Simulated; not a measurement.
**Rb2YInI6: normal modes**

The task, for Rb2YInI6: relax the cell and get the zone-centre phonons.

Program: an electronic-structure code. Level of theory: DFT PBEsol, scalar-relativistic, plane waves, PAW. These are calculated values, not measurements.

**1. The starting structure**

Symmetry: Fm-3m, No. 225, cubic system. The conventional cell has a = 12.732 Å, b = 12.732 Å, c = 12.732 Å, α = 90.00°, β = 90.00°, γ = 90.00°. Y (site symmetry m-3m) has 6 I at 3.03 Å as nearest neighbours. In (site symmetry m-3m) has 6 I at 3.34 Å as nearest neighbours. I (site symmetry 4mm) has 1 Y at 3.03 Å and 1 In at 3.34 Å as nearest neighbours.

As a file:

```
Rb Y In I
1.0
     0.00000    6.36584    6.36584
     6.36584    0.00000    6.36584
     6.36584    6.36584    0.00000
Rb Y In I
2 1 1 6
Cartesian
  9.5488 9.5488 9.5488
  3.1829 3.1829 3.1829
  0.0000 0.0000 0.0000
  6.3658 6.3658 6.3658
  3.0293 6.3658 6.3658
  6.3658 6.3658 3.0293
  9.7023 6.3658 6.3658
  6.3658 3.0293 6.3658
  6.3658 9.7023 6.3658
  6.3658 6.3658 9.7023
```

Source of the structure: the Materials Project (structure only).

**2. Quick check of gap, pressure and forces**

input.yaml reads:

```yaml
crystal:
  lattice:
    - [0.0, 6.365836, 6.365836]
    - [6.365836, 0.0, 6.365836]
    - [6.365836, 6.365836, 0.0]
  atoms:
    - { symbol: Rb, position: [0.75, 0.75, 0.75] }
    - { symbol: Rb, position: [0.25, 0.25, 0.25] }
    - { symbol: "Y", position: [0.0, 0.0, 0.0] }
    - { symbol: In, position: [0.5, 0.5, 0.5] }
    - { symbol: I, position: [0.762062, 0.237938, 0.237938] }
    - { symbol: I, position: [0.237938, 0.237938, 0.762062] }
    - { symbol: I, position: [0.237938, 0.762062, 0.762062] }
    - { symbol: I, position: [0.237938, 0.762062, 0.237938] }
    - { symbol: I, position: [0.762062, 0.237938, 0.762062] }
    - { symbol: I, position: [0.762062, 0.762062, 0.237938] }
basis:
  ecutwfc: 420
kpoints:
  mp_grid: { grid: [4, 4, 4] }
hamiltonian:
  xc: pbesol
scf:
  occupations: { method: gaussian, width: 0.1 }
output:
  forces: true
  stress: true
  eigenvalues: true
```

Started as:

```sh
$ dft run input.yaml --threads 2 --pin off --max-ram 5120MiB --backend cpu --events-out ev --progress --plain --runs-dir out
```

The log of the run, shortened:

```text
[...]
SCF converged after 8 iterations
Free energy (F): -60359.982851 eV
[...]
E sigma→0 (E₀):  -60359.982851 eV
Fermi energy:    4.285765 eV
[...]
--- Forces (eV/Å), atoms counted from 1 ---
  atom   1  Rb    -0.00000000     0.00000000    -0.00000000
  atom   2  Rb    -0.00000000     0.00000000     0.00000000
  atom   3  Y      0.00000000    -0.00000000     0.00000000
  atom   4  In     0.00000000    -0.00000000     0.00000000
  atom   5  I     -0.10183445    -0.00000000     0.00000000
  atom   6  I      0.00000000     0.00000000    -0.10183445
  atom   7  I      0.10183445    -0.00000000    -0.00000000
  atom   8  I      0.00000000    -0.10183445     0.00000000
[...]
--- Stress (GPa, compression-positive) ---
       -0.949820      -0.000000       0.000000
       -0.000000      -0.949820      -0.000000
        0.000000       0.000000      -0.949820
  P = ⅓ Tr σ = -0.9498 GPa (-9.498 kbar)
--- Band table (eV; the first three rows and the last of 8) ---
[...]
```

Run time: 25 s. Hardware: 2 threads of Intel Xeon at 2.50GHz (Skylake/Cascade Lake), shared host; peak memory 1.1 GiB.

Read-out: pressure -0.9 GPa, largest force 0.10 eV/Å, gap on this mesh 2.40 eV.

**3. The relaxation**

Edit input.yaml of step 2 so:

```diff
@@ -23,3 +23,3 @@
 scf:
-  occupations: { method: gaussian, width: 0.1 }
+  occupations: { method: gaussian, width: 0.02 }
 output:
@@ -28 +28,10 @@
   eigenvalues: true
+  write_density: true
+  write_potential: true
+  elf: true
+  volumetric_format: npy
+relax:
+  adjacent_minimum: "off"
+  f_tol: 0.005
+  max_steps: 80
+  cell: { stress_tol: 0.05 }
```

Started as:

```sh
$ dft run input.yaml --threads 2 --pin off --max-ram 5120MiB --backend cpu --events-out ev --progress --plain --runs-dir out
```

The log of the run:

```text
Warning: RAYON_NUM_THREADS=2 ignored (pool sized by the plan → 2); use --threads N
Engine: dft, x86_64-unknown-linux-gnu
Pseudopotentials: kind: paw
Pseudopotential: Rb, paw, valence charge 9, recommended cutoff 420 eV (normal), Rb.paw
Pseudopotential: Y, paw, valence charge 11, recommended cutoff 420 eV (normal), Y.paw
Pseudopotential: In, paw, valence charge 13, recommended cutoff 420 eV (normal), In.paw
Pseudopotential: I, paw, valence charge 17, recommended cutoff 420 eV (normal), I.paw
Functional definition: PBEsol
  exchange = pbesol_x
  correlation = pbesol_c
Crystal: 10 atoms, lattice volume = 515.937 Å³
Basis set: ecut = 420 eV, 10081 PW (Γ), exchange–correlation on 128×128×128 points (8 copies of the dense FFT grid, shifted against one another)
Bands: 87, of which v1, the nominal top of the filled ones, is band 72 counted from 1 (71 counted from 0)
Symmetry: 48 space group operations
Space group: Fm-3m (ITA 225), of the structure as read, at distance tolerance 8.0e-5 Å
k-points: 8 of 64
Non-local potential: Rb, projectors of the file, l = 0: 3, l = 1: 2, l = 2: 2
Non-local potential: Y, projectors of the file, l = 0: 3, l = 1: 2, l = 2: 2, l = 3: 1
Non-local potential: In, projectors of the file, l = 0: 2, l = 1: 2, l = 2: 2, l = 3: 2
Non-local potential: I, projectors of the file, l = 0: 2, l = 1: 2, l = 2: 2, l = 3: 2
PAW form: soft (Blöchl's): semilocal exchange-correlation on the pseudo side does not see the compensation charge
PAW frozen core: Rb, regenerated for the run's functional, and the local potential with it (the file was generated under x = pbe(κ = 0.804, μ = 0.2195149727645171), c = pbe(β = 0.06672455060314922))
PAW frozen core: Y, regenerated for the run's functional, and the local potential with it (the file was generated under x = pbe(κ = 0.804, μ = 0.2195149727645171), c = pbe(β = 0.06672455060314922))
PAW frozen core: In, regenerated for the run's functional, and the local potential with it (the file was generated under x = pbe(κ = 0.804, μ = 0.2195149727645171), c = pbe(β = 0.06672455060314922))
PAW frozen core: I, regenerated for the run's functional, and the local potential with it (the file was generated under x = pbe(κ = 0.804, μ = 0.2195149727645171), c = pbe(β = 0.06672455060314922))
PAW one-centre angular grid: Rb, 110 points (default); XC on 64 Gauss nodes
PAW one-centre angular grid: Y, 590 points (default); XC on 64 Gauss nodes
PAW one-centre angular grid: In, 590 points (default); XC on 64 Gauss nodes
PAW one-centre angular grid: I, 590 points (default); XC on 64 Gauss nodes
Initial density: superposition of atomic densities (neutral atoms: chi_scale 0, normalization atom), corrected by the library's trained network
Initial wavefunctions: pseudopotential atomic-orbital guess
Functional: x = pbesol(κ = 0.804, μ = 0.12345679012345678), c = pbesol(β = 0.046)
SCF iter   1: F=—  HF=-60359.988556 eV  |F-HF|=—  |Δ(HF+E_count)|=         —  Δρ=1.70e-3  dr2=2.40e-2  ethr=1.77e-3  ⟨swp⟩=7.9  Hψ=3108  notcnv=0  defer=10
preconditioner: auto → Resta (q_TF=auto, 2.206 Å⁻¹)  ε∞=2.7  [insulator: Δε(μ)=2.364 eV  Ē_g=10.784 eV  σ=0.020 eV  W_gap=1.00  n_scr=88 (ndim 8)  ℏωp=13.9 eV  f_vac=0.234  D(μ)=0.00/eV (n_scr^D=0)  ε∞_Penn≈2.7]
SCF iter   2: F=—  HF=-60359.982243 eV  |F-HF|=—  |Δ(HF+E_count)|=   6.31e-3  Δρ=9.89e-4  dr2=4.21e-3  ethr=1.67e-5  ⟨swp⟩=3.0  Hψ=1480  notcnv=0  defer=63
SCF iter   3: F=—  HF=-60359.982903 eV  |F-HF|=—  |Δ(HF+E_count)|=   6.61e-4  Δρ=2.68e-4  dr2=3.91e-4  ethr=2.92e-6  ⟨swp⟩=2.0  Hψ=1266  notcnv=0  defer=63
SCF iter   4: F=—  HF=-60359.983114 eV  |F-HF|=—  |Δ(HF+E_count)|=   2.10e-4  Δρ=1.02e-4  dr2=6.64e-5  ethr=2.71e-7  ⟨swp⟩=2.0  Hψ=1203  notcnv=0  defer=63
SCF iter   5: F=—  HF=-60359.982844 eV  |F-HF|=—  |Δ(HF+E_count)|=   2.70e-4  Δρ=2.20e-5  dr2=5.03e-6  ethr=4.61e-8  ⟨swp⟩=3.0  Hψ=1209  notcnv=0  defer=63
SCF iter   6: F=—  HF=-60359.982850 eV  |F-HF|=—  |Δ(HF+E_count)|=   6.36e-6  Δρ=1.07e-5  dr2=1.30e-6  ethr=3.49e-9  ⟨swp⟩=2.0  Hψ=1209  notcnv=0  defer=63
SCF iter   7: F=-60359.982851 eV  HF=-60359.982851 eV  |F-HF|=6.19e-8  |Δ(HF+E_count)|=   6.14e-7  Δρ=2.91e-6  dr2=8.90e-8  ethr=6.94e-11  ⟨swp⟩=18.1  Hψ=6063  notcnv=0
SCF 1 converged in 7 iterations: F = -60359.982851 eV  dr2 = 8.90e-8
relax step   1: F+E_penalty+E_count = -60359.98285089 eV  Δ(F+E_penalty+E_count) = +0.000e0 eV  max|allowed force component| = 1.018e-1 eV/Å  Δτ_max = 0.0000 Å  P = -0.950 GPa  Ω = 515.937 Å³  (7 SCF iters, dr2 threshold 1.00e-7 eV, accepted)
[... 13 lines left out ...]
relax step   2: F+E_penalty+E_count = -60360.05148578 eV  Δ(F+E_penalty+E_count) = -6.863e-2 eV  max|allowed force component| = 6.369e-2 eV/Å  Δτ_max = 0.0090 Å  P = -0.492 GPa  Ω = 501.322 Å³  energy of the carried Pulay correction = +1.121e-3 eV  (6 SCF iters, dr2 threshold 1.00e-6 eV, accepted)
[... 12 lines left out ...]
relax step   3: F+E_penalty+E_count = -60360.08937309 eV  Δ(F+E_penalty+E_count) = -3.789e-2 eV  max|allowed force component| = 6.914e-2 eV/Å  Δτ_max = 0.0493 Å  P = +0.164 GPa  Ω = 471.738 Å³  energy of the carried Pulay correction = +3.566e-3 eV  (7 SCF iters, dr2 threshold 6.05e-7 eV, accepted)
[... 11 lines left out ...]
relax step   4: F+E_penalty+E_count = -60360.09554078 eV  Δ(F+E_penalty+E_count) = -6.168e-3 eV  max|allowed force component| = 8.780e-3 eV/Å  Δτ_max = 0.0187 Å  P = -0.018 GPa  Ω = 480.054 Å³  energy of the carried Pulay correction = +2.853e-3 eV  (6 SCF iters, dr2 threshold 2.99e-7 eV, accepted)
[... 10 lines left out ...]
relax step   5: F+E_penalty+E_count = -60360.09572249 eV  Δ(F+E_penalty+E_count) = -1.817e-4 eV  max|allowed force component| = 7.992e-4 eV/Å  Δτ_max = 0.0022 Å  P = -0.002 GPa  Ω = 479.172 Å³  energy of the carried Pulay correction = +2.928e-3 eV  (6 SCF iters, dr2 threshold 4.82e-9 eV, accepted)
[... 11 lines left out ...]
relax step   6: F+E_penalty+E_count = -60360.09276251 eV  Δ(F+E_penalty+E_count) = +2.960e-3 eV  max|allowed force component| = 7.332e-4 eV/Å  Δτ_max = 0.0000 Å  P = -0.003 GPa  Ω = 479.172 Å³  stress off target by 2.51e-3 GPa  SCF on the basis re-selected at this cell (its energy is not comparable with the rows above)  (6 SCF iters)
basis re-selected at this cell: Δ(F+E_penalty+E_count) = +2.960e-3 eV, ΔP = -0.001 GPa vs the last step (what re-selecting the basis moved, of the pressure what is left beyond the Pulay correction that the steps carried, after the strain that the cell walked since its last selection, with what the two solves' SCF thresholds leave and, on support functions, any second-order correction that the steps lacked; it is no measure of the basis error at this ecutwfc). The dense FFT grid was sized anew with the basis: this SCF ran on 60×60×60 points, the steps before it on 64×64×64, so part of this shift can come from that change (see relax.cell in the input reference). This SCF's stress stands 2.51e-3 GPa from its target on what of the cell is left free (relax.cell.stress_tol is 5.00e-2 GPa) and its largest allowed force component is 7.33e-4 eV/Å (relax.f_tol is 5.00e-3 eV/Å): within both
SCF converged after 6 iterations
Free energy (F): -60360.092763 eV
Harris-Foulkes:  -60360.092763 eV  (|F-HF|=1.46e-11)
Internal energy: -60360.092763 eV  (E = F + TS)
E sigma→0 (E₀):  -60360.092763 eV
Fermi energy:    5.093004 eV
--- Per-component energies (eV) ---
  E_band       = -2905.821800
  E_kinetic    = 2063.325874
  E_local      = -17928.762808  (includes V_loc(G=0)·N_el)
  E_nonlocal   = 236.148723
  E_hartree    = 8497.131671
  E_xc         = -1406.640063
  E_vxc        = -1340.294122  (∫ρ·V_xc dr)
  E_paw        = -40411.856610  (= ΣΔE_a)
  E_vpaw       = -2930.502740  (= ΣTr[D̂ρ^β])
  E_aug_tail   = 0.000100  (compensation charges beyond the density's cutoff)
  E_ewald      = -11412.544519
  E_core_change = 3.104869  (= ΣΔE_core)
  E_smearing   = -0.000000  (= −TS)
  E_closure    = 0.000000  (closes the sum)
  Σ components = -60360.092763   (vs F -60360.092763, Δ=0.00e0)
--- Forces (eV/Å), atoms counted from 1 ---
  atom   1  Rb    -0.00000000    -0.00000000    -0.00000000
  atom   2  Rb     0.00000000     0.00000000     0.00000000
  atom   3  Y      0.00000000    -0.00000000     0.00000000
  atom   4  In     0.00000000    -0.00000000    -0.00000000
  atom   5  I     -0.00073320     0.00000000     0.00000000
  atom   6  I      0.00000000     0.00000000    -0.00073320
  atom   7  I      0.00073320    -0.00000000    -0.00000000
  atom   8  I      0.00000000    -0.00073320    -0.00000000
  atom   9  I     -0.00000000     0.00073320    -0.00000000
  atom  10  I     -0.00000000    -0.00000000     0.00073320
  max |Σ_I F_I| component: 6.51e-19 eV/Å
--- Stress (GPa, compression-positive) ---
       -0.002514      -0.000000      -0.000000
       -0.000000      -0.002514      -0.000000
       -0.000000      -0.000000      -0.002514
  P = ⅓ Tr σ = -0.0025 GPa (-0.025 kbar)
--- Band table (eV; the first three rows and the last of 8) ---
  k-point 0: bands = ["-40.3019", "-40.2994", "-40.2994", "-40.2994", "-40.2992", "-40.2992", "-40.2742", "-40.2742", "-40.2742", "-40.2740", "-40.2740", "-40.2740", "-40.2739", "-40.2739", "-40.2739", "-40.2736", "-40.2736", "-40.2736", "-40.2205", "-40.2204", "-40.2204", "-40.2204", "-40.2204", "-40.2204", "-40.2199", "-40.2199", "-40.2198", "-40.2198", "-40.2198", "-40.2196", "-38.6477", "-23.1636", "-23.1635", "-18.6938", "-18.6938", "-18.6938", "-9.4841", "-9.4841", "-9.4093", "-9.4093", "-9.4093", "-8.3453", "-7.9359", "-7.9359", "-7.9359", "-7.8348", "-7.8348", "-7.2200", "-7.2200", "-7.2200", "-7.2155", "-7.2155", "-7.2155", "-1.2738", "0.8528", "0.8528", "0.8528", "1.1824", "1.1824", "1.1824", "1.5835", "1.5835", "2.4085", "2.4085", "2.4085", "2.6470", "2.6470", "2.6470", "2.8540", "3.0402", "3.0402", "3.0402", "6.3238", "6.3238", "6.3238", "6.4334", "7.1290", "7.2661", "7.2661", "7.2661", "8.1289", "8.1289", "8.5819", "8.5819", "9.4137", "9.4137", "9.4137"]
[... 3 lines left out ...]
--- Relaxed structure (5 steps of the walk, 5 accepted, 1 SCFs on fresh bases) ---
  F+E_penalty+E_count = -60360.09276251 eV   max|allowed force component| = 7.332e-4 eV/Å   (the final SCF, on the basis selected at the relaxed cell)
  cell:  # Å, volume = 479.1720 Å³
    - [9.553822110023176e-35, 6.210889432490836, 6.210889432490836]
    - [6.210889432490836, 6.560291537518676e-34, 6.210889432490836]
    - [6.210889432490836, 6.210889432490836, 1.4267041692107653e-33]
  atoms:
    - { symbol: Rb, position: [0.7499999999999999, 0.7499999999999999, 0.7499999999999999] }
    - { symbol: Rb, position: [0.24999999999999997, 0.24999999999999997, 0.24999999999999997] }
    - { symbol: Y, position: [-1.9075364699683804e-19, -2.725052099954871e-20, -1.2037062152420224e-34] }
    - { symbol: In, position: [0.49999999999999994, 0.49999999999999994, 0.49999999999999994] }
    - { symbol: I, position: [0.7601960277209887, 0.23980397227901123, 0.23980397227901123] }
    - { symbol: I, position: [0.23980397227901126, 0.23980397227901126, 0.7601960277209886] }
    - { symbol: I, position: [0.23980397227901118, 0.7601960277209887, 0.7601960277209887] }
    - { symbol: I, position: [0.23980397227901123, 0.7601960277209887, 0.23980397227901123] }
    - { symbol: I, position: [0.7601960277209887, 0.23980397227901118, 0.7601960277209887] }
    - { symbol: I, position: [0.7601960277209887, 0.7601960277209887, 0.23980397227901118] }
```

Run time: 2.7 min. Hardware: 2 threads of Intel Xeon at 2.50GHz (Skylake/Cascade Lake), shared host; peak memory 1.1 GiB.

Step by step:

| step | E - E(step 1) (eV/cell) | largest force component (eV/Å) | pressure (GPa) | volume (Å³) |
| --- | --- | --- | --- | --- |
| 1 | 0.0000 | 0.1018 | -0.95 | 515.94 |
| 2 | -0.0686 | 0.0637 | -0.49 | 501.32 |
| 3 | -0.1065 | 0.0691 | 0.16 | 471.74 |
| 4 | -0.1127 | 0.0088 | -0.02 | 480.05 |
| 5 | -0.1129 | 0.0008 | 0.00 | 479.17 |
| 6 | -0.1099 | 0.0007 | 0.00 | 479.17 |

Step 1 is the start. Step 6 repeats the geometry before it on a plane-wave basis chosen anew for that cell, so its energy need not be comparable with the rows above.

Lengths and angles in the start's conventional setting:

|  | before | after | change |
| --- | --- | --- | --- |
| a (Å) | 12.732 | 12.422 | -2.4 % |
| b (Å) | 12.732 | 12.422 | -2.4 % |
| c (Å) | 12.732 | 12.422 | -2.4 % |
| volume (Å³/atom) | 51.59 | 47.92 | -7.1 % |
| shortest distance (Å) | 3.029 | 2.979 | -1.7 % |
| space group (0.01 Å) | Fm-3m | Fm-3m | same |

The run keeps the 48 symmetry operations of the start, so it could not have lowered the symmetry.

The maps below are laid out on this run's own conventional cell (a, b, c = 12.422, 12.422, 12.422 Å).

Density in a lattice plane of the grid's cell (edges 12.42 and 12.42 Å, at 0.000 of the third edge), which holds Y and In and I.

Ten even steps from '0' (0.00 e/Å³) to '9' (17.18 e/Å³):
```
100000100000100000100000
000000000000000000000000
000000000000000000000000
410000000000100000000001
930000000003930000000003
100000000001410000000000
000000000000000000000000
000000000000000000000000
100000100000100000100000
720001960001110006910002
100000100000100000100000
000000000000000000000000
000000000000000000000000
100000000001410000000000
930000000003930000000003
410000000000100000000001
000000000000000000000000
000000000000000000000000
100000100000100000100000
110006910002720001960001
```
Columns run along the first of these edges and rows up along the second, over one cell in 24 and 20 even steps from the bottom left corner. Atoms in the plane (fractional): Y at (0.00, 0.00), Y at (0.50, 0.50), In at (0.00, 0.50), In at (0.50, 1.00), I at (0.24, 1.00), I at (0.74, 0.50), I at (0.00, 0.24), I at (0.50, 0.74), I at (0.26, 0.50), I at (0.76, 0.00), I at (0.00, 0.76), I at (0.50, 0.26).

ELF in the same plane.

Ten even steps from '0' (0.00) to '9' (0.86):
```
981686577223232277567618
211268884012221048886211
887103530035653003530178
368610000687678600001686
548830003884548830003884
678600001686368610000687
653003530178887103530035
221048886211211268884012
232277568618981676577223
013275527659395672557231
232277567618981686577223
221048886211211268884012
653003530178887103530035
678600001686368610000687
548830003884548830003884
368610000687678600001686
887103530035653003530178
211268884012221048886211
981676577223232277568618
395672557231013275527659
```
Columns run along the first of these edges and rows up along the second, over one cell in 24 and 20 even steps from the bottom left corner. Atoms in the plane (fractional): Y at (0.00, 0.00), Y at (0.50, 0.50), In at (0.00, 0.50), In at (0.50, 1.00), I at (0.24, 1.00), I at (0.74, 0.50), I at (0.00, 0.24), I at (0.50, 0.74), I at (0.26, 0.50), I at (0.76, 0.00), I at (0.00, 0.76), I at (0.50, 0.26).

Both are smooth fields of the valence electrons: close to the nuclei they are not physical.

Maxima of ELF outside the ion cores: 0.80 beside I, off the lines to its neighbours, 1.4 Å from I.

**4. Changed: ecutwfc 600 eV**

input.yaml reads:

```yaml
crystal:
  lattice:
    - [0.0, 6.2108894325, 6.2108894325]
    - [6.2108894325, 0.0, 6.2108894325]
    - [6.2108894325, 6.2108894325, 0.0]
  atoms:
    - { symbol: Rb, position: [0.75, 0.75, 0.75] }
    - { symbol: Rb, position: [0.25, 0.25, 0.25] }
    - { symbol: "Y", position: [0.0, 0.0, 0.0] }
    - { symbol: In, position: [0.5, 0.5, 0.5] }
    - { symbol: I, position: [0.7601960277, 0.2398039723, 0.2398039723] }
    - { symbol: I, position: [0.2398039723, 0.2398039723, 0.7601960277] }
    - { symbol: I, position: [0.2398039723, 0.7601960277, 0.7601960277] }
    - { symbol: I, position: [0.2398039723, 0.7601960277, 0.2398039723] }
    - { symbol: I, position: [0.7601960277, 0.2398039723, 0.7601960277] }
    - { symbol: I, position: [0.7601960277, 0.7601960277, 0.2398039723] }
basis:
  ecutwfc: "600 eV"
kpoints:
  mp_grid: { grid: [4, 4, 4] }
hamiltonian:
  xc: pbesol
scf:
  occupations: { method: gaussian, width: 0.02 }
output:
  forces: true
  eigenvalues: true
  stress: true
```

Started as:

```sh
$ dft run input.yaml --threads 2 --pin off --max-ram 5120MiB --backend cpu --events-out ev --progress --plain --runs-dir out
```

The log of the run, shortened:

```text
Warning: RAYON_NUM_THREADS=2 ignored (pool sized by the plan → 2); use --threads N
[...]
[... 6 set-up lines as earlier in the session ...]
[...]
Crystal: 10 atoms, lattice volume = 479.172 Å³
Basis set: ecut = 600 eV, 16049 PW (Γ), exchange–correlation on 144×144×144 points (8 copies of the dense FFT grid, shifted against one another)
Bands: 87, of which v1, the nominal top of the filled ones, is band 72 counted from 1 (71 counted from 0)
[... 1 set-up line as earlier in the session ...]
[...]
SCF iter   7: F=-60360.101244 eV  HF=-60360.101244 eV  |F-HF|=1.79e-8  |Δ(HF+E_count)|=   4.70e-7  Δρ=2.15e-6  dr2=7.16e-8  ethr=6.94e-11  ⟨swp⟩=13.6  Hψ=3020  notcnv=0
[...]
SCF converged after 7 iterations
Free energy (F): -60360.101244 eV
[...]
E sigma→0 (E₀):  -60360.101244 eV
Fermi energy:    5.093001 eV
[...]
--- Forces (eV/Å), atoms counted from 1 ---
  atom   1  Rb    -0.00000000     0.00000000    -0.00000000
  atom   2  Rb    -0.00000000     0.00000000     0.00000000
  atom   3  Y      0.00000000     0.00000000     0.00000000
  atom   4  In     0.00000000    -0.00000000     0.00000000
  atom   5  I     -0.00072875    -0.00000000     0.00000000
  atom   6  I     -0.00000000     0.00000000    -0.00072875
  atom   7  I      0.00072875     0.00000000     0.00000000
  atom   8  I      0.00000000    -0.00072875     0.00000000
[...]
--- Stress (GPa, compression-positive) ---
       -0.002795       0.000000      -0.000000
        0.000000      -0.002795       0.000000
        0.000000      -0.000000      -0.002795
  P = ⅓ Tr σ = -0.0028 GPa (-0.028 kbar)
--- Band table (eV; the first three rows and the last of 8) ---
[...]
```

Wall time 33 s (2 threads of Intel Xeon at 2.50GHz (Skylake/Cascade Lake), shared host); peak memory 1.5 GiB.

```
    run     ending  energy change  pressure (GPa)  gap (eV)  force (eV/Å)  cycles     time
 step 3  converged              0             0.0      2.13          0.00       -  2.7 min
variant  converged  -0.8 meV/atom             0.0      2.13          0.00       7     33 s
```

Changing the cutoff moves the energy by -0.8 meV/atom. More plane waves (600 against 420 eV) lower the energy, so the reference carries about that much basis error.

(Part 1 of 2 ends here.)
